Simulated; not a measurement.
# Eu in [Xe] 4f7 6s2: an all-electron calculation

What are the levels of neutral europium, how large are its shells, and how does its energy divide?

Program: a radial shooting solver on a logarithmic mesh, Libxc functionals. Level of theory: Dirac Kohn-Sham, exchange-only LDA, spin-unpolarised, spherical densities, finite nucleus; open shells fill j = l - 1/2 first. These are calculated values, not measurements, unless marked.

## (1) Starting point

```
element            : europium (Z = 63)
charge             : 0
electrons          : 63
configuration      : [Xe] 4f7 6s2
nuclear rms radius : 5.1115 fm
```

## (2) The calculation

Settings of this run:

```text
Z 63
configuration [Xe] 4f7 6s2 5d0 6p0 7s0 5f0
relativity Dirac
functional lda,
spin unpolarised
j_filling energy
nucleus finite rms 5.1115 fm
c 137.035999084
```

Launch:

```bash
> python run_ks.py task.json out
```

The same process makes all the runs of this session.

Q: Predict the outcome of this run.

As calculated:

| quantity | value |
| --- | --- |
| total energy | -10837.8244 hartree |
| exchange-correlation share of it | 2.12 % |
| −T/E | 1.0874 |
| highest occupied level | 4f7/2, -1.186 eV |
| most extended occupied level | 6s1/2, <r> = 4.34 bohr |
| radius at density 0.001 e/bohr³ | 5.26 bohr |
| maxima of the radial density | 4 |
| ionisation energy, NIST | 5.670 (exp.) eV |

6 principal shells are occupied and 4 maxima appear in the radial density; where shells overlap, one shows as a shoulder or not at all. Relativity lifts −T/E to 1.087. Minus the highest eigenvalue, 1.186 eV, is 21 % of the tabulated ionisation energy (5.670 eV); the potential of a semilocal functional falls off too fast, so its top eigenvalue is too shallow. Spin polarisation and multiplet splitting are left out.

**Sources of the measured values.**

From NIST: ionisation energy of Eu 5.67038 eV.

Timing: the run behind this took 0.17 s of wall time on one thread of Arm Neoverse V2. The host was shared with other jobs, which can slow a run.
